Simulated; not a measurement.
# WNH₂+ (singlet): correlated methods under varied settings

What do other methods and options give for WNH₂+ (singlet) at this geometry, and how long do they take?

Program: an electronic-structure code, Gaussian basis. Level of theory: the settings change from run to run. These are calculated values, not measurements.

12 further runs of the same task are left out: 1 for a known fault of the program, 5 that didn't finish, 6 set aside as unsound or not needed.

**1. What is computed**

The geometry is a PBE0/def2-TZVP stationary point (not a proven minimum). No spin-orbit coupling is included. Elements past krypton take def2 core potentials.

4 atoms, charge 1, spin multiplicity 1.

Atoms are counted from 1 here; the program's logs count them from 0.

Bond lengths: W1–N2 1.808 Å, W1–H3 2.393 Å, N2–H3 1.033 Å, N2–H4 1.018 Å. Angles: N2–W1–H3 23.6°, W1–N2–H3 111.9°, W1–N2–H4 135.0°, H3–N2–H4 113.1°, W1–H3–N2 44.5°.

Coordinates:

```xyz
4
charge 1, multiplicity 1
W     0.0000    0.0000    0.1505
N     0.0000   -0.0144   -1.6573
H     0.0000    0.9407   -2.0503
H     0.0000   -0.7404   -2.3712
```

**2. BCCD(T) on RHF/def2-SVP**

The input, in.yaml:

```yaml
crystal:
  periodic: [false, false, false]
  atoms:
    - {symbol: W, position_ang: [0.000000, 0.000000, 0.150514]}
    - {symbol: N, position_ang: [0.000000, -0.014412, -1.657340]}
    - {symbol: H, position_ang: [0.000000, 0.940709, -2.050345]}
    - {symbol: H, position_ang: [0.000000, -0.740427, -2.371239]}
basis:
  gaussian: {orbitals: def2-SVP, fitting: {mean_field: def2-universal-jkfit}}
total_charge: 1
magnetization: {spin_polarized: false}
correlation: {method: bccd_t, electrons: valence}
```

Command:

```console
> dft run in.yaml --threads 1 --pin off --events-out ev --progress --plain --max-ram 2393MiB
```

Standard output, shortened:

```text
Functional definition: HF
  name "HF"
  cite "Fock, Z. Phys. 61, 126 (1930) doi:10.1007/BF01340294"
  parent pbe
[...]
340 factors; integrals over basis functions are off by at most 1.8e-1 eV
[...]
mean field -3308.05628622 eV, -121.5688262373 hartree, gradient 2.2e-6 eV, S^2 0.000000; 19 other end points of the search recorded, 0 dependent functions left out; unrestricted orbitals would lower it
[...]
determinant -3308.05628622 eV, -121.5688262373 hartree, with singles and doubles -3319.63648709 eV, -121.9943907701 hartree
determinant -3308.05355754 eV, -121.5687259605 hartree, with singles and doubles -3319.64175611 eV, -121.9945844032 hartree
determinant -3307.41501331 eV, -121.5452598929 hartree, with singles and doubles -3318.56762115 eV, -121.9551106714 hartree
determinant -3307.11718911 eV, -121.5343150552 hartree, with singles and doubles -3318.39904082 eV, -121.9489154585 hartree
determinant -3305.41950691 eV, -121.4719263851 hartree, with singles and doubles -3316.28595284 eV, -121.8712609076 hartree
determinant -3304.78301393 eV, -121.4485356995 hartree, with singles and doubles -3315.86486826 eV, -121.8557863348 hartree
determinant -3308.05628622 eV, -121.5688262373 hartree, with singles and doubles -3319.65022425 eV, -121.9948956015 hartree
determinant -3308.05355754 eV, -121.5687259605 hartree, with singles and doubles -3319.66219560 eV, -121.9953355406 hartree
determinant -3308.05355754 eV, -121.5687259605 hartree, with singles and doubles -3319.64175618 eV, -121.9945844057 hartree
determinant -3308.05355754 eV, -121.5687259605 hartree, with singles and doubles -3319.66219432 eV, -121.9953354933 hartree
unrestricted determinant -3309.77211550 eV, -121.6318818007 hartree, S^2 1.9988
1 core orbitals not correlated: weight in the atoms' cores, before any rotation towards them, 1.000 or more for the frozen orbitals, at most 0.000 for the correlated occupied ones
reference -3308.05355754 eV, -121.5687259605 hartree; 10, 10 occupied and 45, 45 virtual orbitals, 340 factors
second order -11.25387449 eV of doubles, -0.00000000 eV of singles
cycle   1  -11.52319734 eV  change    8.5e-2 eV  update   2.8e-2
[...]
cycle  24  -11.55942068 eV  change    3.0e-6 eV  update   1.6e-5
perturbative correction -0.60527663 eV, -0.0222435059 hartree
Total energy: -3320.21825486 eV, -122.0157703413 hartree
```

It took 25 s on 1 thread of Arm Neoverse V2, shared host.

From the report: correlation -12.1647 eV; largest double amplitude 0.14.

**3. MP2 on RHF/def2-SVP**

in.yaml: that of step 2 with these lines changed.

```diff
@@ -8,5 +8,7 @@
 basis:
-  gaussian: {orbitals: def2-SVP, fitting: {mean_field: def2-universal-jkfit}}
+  gaussian: {orbitals: def2-SVP}
 total_charge: 1
 magnetization: {spin_polarized: false}
-correlation: {method: bccd_t, electrons: valence}
+correlation: {method: mp2, electrons: all}
+accuracy: high
+output: {forces: true}
```

Launched as before.

Standard output, shortened:

```text
Functional definition: HF
  name "HF"
  cite "Fock, Z. Phys. 61, 126 (1930) doi:10.1007/BF01340294"
  parent pbe
[...]
1231 factors; integrals over basis functions are off by at most 3.3e-9 eV
[...]
mean field -3308.05735714 eV, -121.5688655931 hartree, gradient 3.2e-8 eV, S^2 0.000000; 15 other end points of the search recorded, 0 dependent functions left out; unrestricted orbitals would lower it
[...]
unrestricted determinant -3309.77322039 eV, -121.6319224045 hartree, S^2 1.9988
reference -3308.05735714 eV, -121.5688655931 hartree; 11, 11 occupied and 45, 45 virtual orbitals, 1231 factors
second order -11.33491010 eV of doubles, -0.00000000 eV of singles
[...]
Total energy: -3319.39226724 eV, -121.9854158562 hartree
Atom 0 at     0.000000     0.000000     0.150514 Å, force     0.000000    -0.061839    -0.331821 eV/Å
Atom 1 at     0.000000    -0.014412    -1.657340 Å, force    -0.000000     0.228537     0.659634 eV/Å
Atom 2 at     0.000000     0.940709    -2.050345 Å, force    -0.000000     0.278988    -0.081183 eV/Å
Atom 3 at     0.000000    -0.740427    -2.371239 Å, force     0.000000    -0.445686    -0.246629 eV/Å
Dipole moment:    -0.000000     0.044562    -0.387783 e Å
```

Run time: 8.5 s. Hardware: 1 thread of Arm Neoverse V2, shared host.

**4. CCSD on RHF/def2-SVP**

in.yaml: that of step 3 with these lines changed.

```diff
@@ -11,4 +11,3 @@
 magnetization: {spin_polarized: false}
-correlation: {method: mp2, electrons: all}
-accuracy: high
+correlation: {method: ccsd, electrons: outside_noble_gas}
 output: {forces: true}
```

The command is unchanged.

Standard output, shortened:

```text
Functional definition: HF
  name "HF"
  cite "Fock, Z. Phys. 61, 126 (1930) doi:10.1007/BF01340294"
  parent pbe
[...]
564 factors; integrals over basis functions are off by at most 1.4e-3 eV
[...]
mean field -3308.05728629 eV, -121.5688629894 hartree, gradient 2.2e-6 eV, S^2 0.000000; 20 other end points of the search recorded, 0 dependent functions left out; unrestricted orbitals would lower it
[...]
determinant -3308.05728629 eV, -121.5688629894 hartree, with singles and doubles -3316.30284374 eV, -121.8718816368 hartree
determinant -3308.05456169 eV, -121.5687628624 hartree, with singles and doubles -3316.31088333 eV, -121.8721770862 hartree
determinant -3307.41604602 eV, -121.5452978441 hartree, with singles and doubles -3315.42589885 eV, -121.8396545064 hartree
determinant -3307.11823562 eV, -121.5343535137 hartree, with singles and doubles -3315.32464150 eV, -121.8359333673 hartree
[...]
reference -3308.05728629 eV, -121.5688629894 hartree; 6, 6 occupied and 45, 45 virtual orbitals, 564 factors
second order -7.70935122 eV of doubles, -0.00000000 eV of singles
cycle   1  -8.26858315 eV  change    2.0e-6 eV  update   6.2e-6
[...]
cycle  17  -8.26858151 eV  change   8.2e-10 eV  update   2.2e-9
WARN: the results are in doubt because among natural orbitals full CI differs from the method by -0.152 eV
[...]
Total energy: -3316.32586780 eV, -121.8727277551 hartree
Atom 0 at     0.000000     0.000000     0.150514 Å, force     0.000000    -0.015175     1.148740 eV/Å
Atom 1 at     0.000000    -0.014412    -1.657340 Å, force    -0.000000     0.085637    -0.699947 eV/Å
Atom 2 at     0.000000     0.940709    -2.050345 Å, force    -0.000000     0.134511    -0.164387 eV/Å
Atom 3 at     0.000000    -0.740427    -2.371239 Å, force    -0.000000    -0.204972    -0.284406 eV/Å
Dipole moment:     0.000000     0.011865    -0.198993 e Å
In doubt: among natural orbitals full CI differs from the method by -0.152 eV
```

Wall time 30 s (1 thread of Arm Neoverse V2, shared host).

From the report: correlation -8.2686 eV; T1 0.031; largest double amplitude 0.18. Mind the lines of doubt at the end of the log.

**5. HF/def2-mTZVP**

in.yaml: that of step 4 with these lines changed.

```diff
@@ -8,6 +8,6 @@
 basis:
-  gaussian: {orbitals: def2-SVP}
+  gaussian: {orbitals: def2-mTZVP}
 total_charge: 1
 magnetization: {spin_polarized: false}
-correlation: {method: ccsd, electrons: outside_noble_gas}
-output: {forces: true}
+hamiltonian: {xc: hf}
+output: {forces: true, orbitals: {seedname: orbitals}}
```

The command is unchanged.

Standard output, shortened:

```text
Functional definition: HF
  name "HF"
  cite "Fock, Z. Phys. 61, 126 (1930) doi:10.1007/BF01340294"
  parent pbe
[...]
637 factors; integrals over basis functions are off by at most 1.1e-3 eV
[...]
mean field -3309.17316250 eV, -121.6098706838 hartree, gradient 1.9e-6 eV, S^2 0.000000; 5 other end points of the search recorded, 0 dependent functions left out
[...]
reference -3309.17316250 eV, -121.6098706838 hartree; 11, 11 occupied and 50, 50 virtual orbitals, 637 factors
Total energy: -3309.17316250 eV, -121.6098706838 hartree
Atom 0 at     0.000000     0.000000     0.150514 Å, force     0.000000    -0.125242     0.849079 eV/Å
Atom 1 at     0.000000    -0.014412    -1.657340 Å, force    -0.000000     0.456100    -1.265633 eV/Å
Atom 2 at     0.000000     0.940709    -2.050345 Å, force     0.000000    -0.816335     0.022610 eV/Å
Atom 3 at     0.000000    -0.740427    -2.371239 Å, force    -0.000000     0.485476     0.393944 eV/Å
Dipole moment:    -0.000000     0.008280    -0.000829 e Å
```

Wall time 3 s (1 thread of Arm Neoverse V2, shared host).

**6. HF/def2-SVP**

in.yaml: that of step 5 with these lines changed.

```diff
@@ -8,3 +8,3 @@
 basis:
-  gaussian: {orbitals: def2-mTZVP}
+  gaussian: {orbitals: def2-SVP}
 total_charge: 1
@@ -12,2 +12,2 @@
 hamiltonian: {xc: hf}
-output: {forces: true, orbitals: {seedname: orbitals}}
+output: {orbitals: {seedname: orbitals}}
```

Same command.

Standard output, shortened:

```text
Functional definition: HF
  name "HF"
  cite "Fock, Z. Phys. 61, 126 (1930) doi:10.1007/BF01340294"
  parent pbe
[...]
564 factors; integrals over basis functions are off by at most 1.4e-3 eV
[...]
mean field -3308.05728629 eV, -121.5688629894 hartree, gradient 5.9e-6 eV, S^2 0.000000; 4 other end points of the search recorded, 0 dependent functions left out
reference -3308.05728629 eV, -121.5688629894 hartree; 11, 11 occupied and 45, 45 virtual orbitals, 564 factors
Total energy: -3308.05728629 eV, -121.5688629894 hartree
```

Wall time 1.7 s (1 thread of Arm Neoverse V2, shared host).

**7. BCCD/def2-SVP**

in.yaml: that of step 6 with these lines changed.

```diff
@@ -10,4 +10,6 @@
 total_charge: 1
-magnetization: {spin_polarized: false}
-hamiltonian: {xc: hf}
-output: {orbitals: {seedname: orbitals}}
+magnetization: {spin_polarized: true, initial_magnetization: 0}
+hamiltonian: {xc: {name: B3LYP}}
+correlation: {method: bccd, electrons: outside_noble_gas}
+accuracy: high
+scf: {lower_state_search: off}
```

The command is unchanged.

Standard output, shortened:

```text
Functional definition: B3LYP
  name "B3LYP"
  cite "Stephens, Devlin, Chabalowski & Frisch, J. Phys. Chem. 98, 11623 (1994) doi:10.1021/j100096a001"
  cite "Becke, Phys. Rev. A 38, 3098 (1988) doi:10.1103/PhysRevA.38.3098"
  cite "Lee, Yang & Parr, Phys. Rev. B 37, 785 (1988) doi:10.1103/PhysRevB.37.785"
  cite "Vosko, Wilk & Nusair, Can. J. Phys. 58, 1200 (1980) doi:10.1139/p80-159"
[...]
1231 factors; integrals over basis functions are off by at most 3.3e-9 eV
[...]
mean field -3336.83297604 eV, -122.6263500829 hartree, gradient 4.8e-8 eV, S^2 1.880784; 0 other end points of the search recorded, 0 dependent functions left out
5 core orbitals not correlated: weight in the atoms' cores, before any rotation towards them, 0.994 or more for the frozen orbitals, at most 0.005 for the correlated occupied ones
reference -3309.14115772 eV, -121.6086945299 hartree; 6, 6 occupied and 45, 45 virtual orbitals, 1231 factors
second order -7.97588953 eV of doubles, -0.35240860 eV of singles
cycle   1  -7.65920572 eV  change    6.5e-1 eV  update   1.4e-1
[...]
cycle 108  -8.96555034 eV  change  -9.8e-10 eV  update   1.2e-9
Total energy: -3318.10670807 eV, -121.9381724279 hartree
Checks for a lower state left out: stability, starts, cluster_reference, orbital_swaps, neighbouring_geometries, increment
```

Wall time 34 s (1 thread of Arm Neoverse V2, shared host); peak memory 0.38 GiB.

From the report: ⟨S²⟩ of the determinant 1.881 (pure singlet: 0.00); correlation -8.9656 eV; largest double amplitude 0.28. The determinant is far from a pure spin state, so its energy mixes those of several spin states (harmless only where they are near-degenerate, as at dissociation).

**8. BCCD(T) on UHF/def2-SVP**

in.yaml: that of step 7 with these lines changed.

```diff
@@ -11,5 +11,3 @@
 magnetization: {spin_polarized: true, initial_magnetization: 0}
-hamiltonian: {xc: {name: B3LYP}}
-correlation: {method: bccd, electrons: outside_noble_gas}
+correlation: {method: bccd_t, electrons: outside_noble_gas, diis_vectors: 4}
 accuracy: high
-scf: {lower_state_search: off}
```

The command is unchanged.

Standard output, shortened:

```text
Functional definition: HF
  name "HF"
  cite "Fock, Z. Phys. 61, 126 (1930) doi:10.1007/BF01340294"
  parent pbe
[...]
1231 factors; integrals over basis functions are off by at most 3.3e-9 eV
[...]
mean field -3309.77322039 eV, -121.6319224045 hartree, gradient 4.4e-8 eV, S^2 1.998807; 33 other end points of the search recorded, 0 dependent functions left out
determinant -3309.77322039 eV, -121.6319224045 hartree, with singles and doubles -3317.62362831 eV, -121.9204195742 hartree
determinant -3309.74226794 eV, -121.6307849230 hartree, with singles and doubles -3317.57722904 eV, -121.9187144327 hartree
determinant -3309.58652041 eV, -121.6250613069 hartree, with singles and doubles -3317.48893237 eV, -121.9154695900 hartree
determinant -3309.53857285 eV, -121.6232992665 hartree, with singles and doubles -3317.46170144 eV, -121.9144688716 hartree
[...]
determinant -3308.39170505 eV, -121.5811526521 hartree, with singles and doubles -3316.34665927 eV, -121.8734918277 hartree
determinant -3308.05463170 eV, -121.5687654352 hartree, with singles and doubles -3316.34540253 eV, -121.8734456432 hartree
5 core orbitals not correlated: weight in the atoms' cores, before any rotation towards them, 0.992 or more for the frozen orbitals, at most 0.005 for the correlated occupied ones
reference -3309.77322039 eV, -121.6319224045 hartree; 6, 6 occupied and 45, 45 virtual orbitals, 1231 factors
second order -7.20974684 eV of doubles, -0.00000000 eV of singles
cycle   1  -8.27604681 eV  change    5.4e-2 eV  update   2.7e-2
[...]
cycle  98  -8.28342740 eV  change   1.8e-10 eV  update  6.9e-11
perturbative correction -0.97770746 eV, -0.0359300866 hartree
WARN: the results are in doubt because among natural orbitals the method converges to other amplitudes
Total energy: -3319.03435525 eV, -121.9722628333 hartree
In doubt: among natural orbitals the method converges to other amplitudes
```

Wall time 5.5 min (1 thread of Arm Neoverse V2, shared host); peak memory 0.35 GiB.

From the report: ⟨S²⟩ of the determinant 1.999 (pure singlet: 0.00); correlation -9.2611 eV; largest double amplitude 0.30. The determinant is far from a pure spin state, so its energy mixes those of several spin states (harmless only where they are near-degenerate, as at dissociation). The program marks this result as in doubt; its last lines say why.

**9. The runs in one table**

 † marks a result that the program doubts.

```csv
level,correlated,functions,energy (eV),time
BCCD(T) on RHF/def2-SVP,valence,56,-3320.2183,25 s
MP2 on RHF/def2-SVP,all,56,-3319.3923,8.5 s
CCSD on RHF/def2-SVP †,outside noble gas,56,-3316.3259,30 s
HF/def2-mTZVP,,61,-3309.1732,3 s
HF/def2-SVP,,56,-3308.0573,1.7 s
BCCD/def2-SVP (on B3LYP orbitals),outside noble gas,56,-3318.1067,34 s
BCCD(T) on UHF/def2-SVP †,outside noble gas,56,-3319.0344,5.5 min
```

**10. Summary of results**

```
quantity                               value
    runs                                   7
quickest                  HF/def2-SVP, 1.7 s
 slowest  BCCD(T) on UHF/def2-SVP †, 5.5 min
```

Total energies in different bases, with other cores or another treatment of relativity can't be set against each other. BCCD(T) on UHF/def2-SVP † took 194 times as long as HF/def2-SVP; the jobs differ in more than the method.
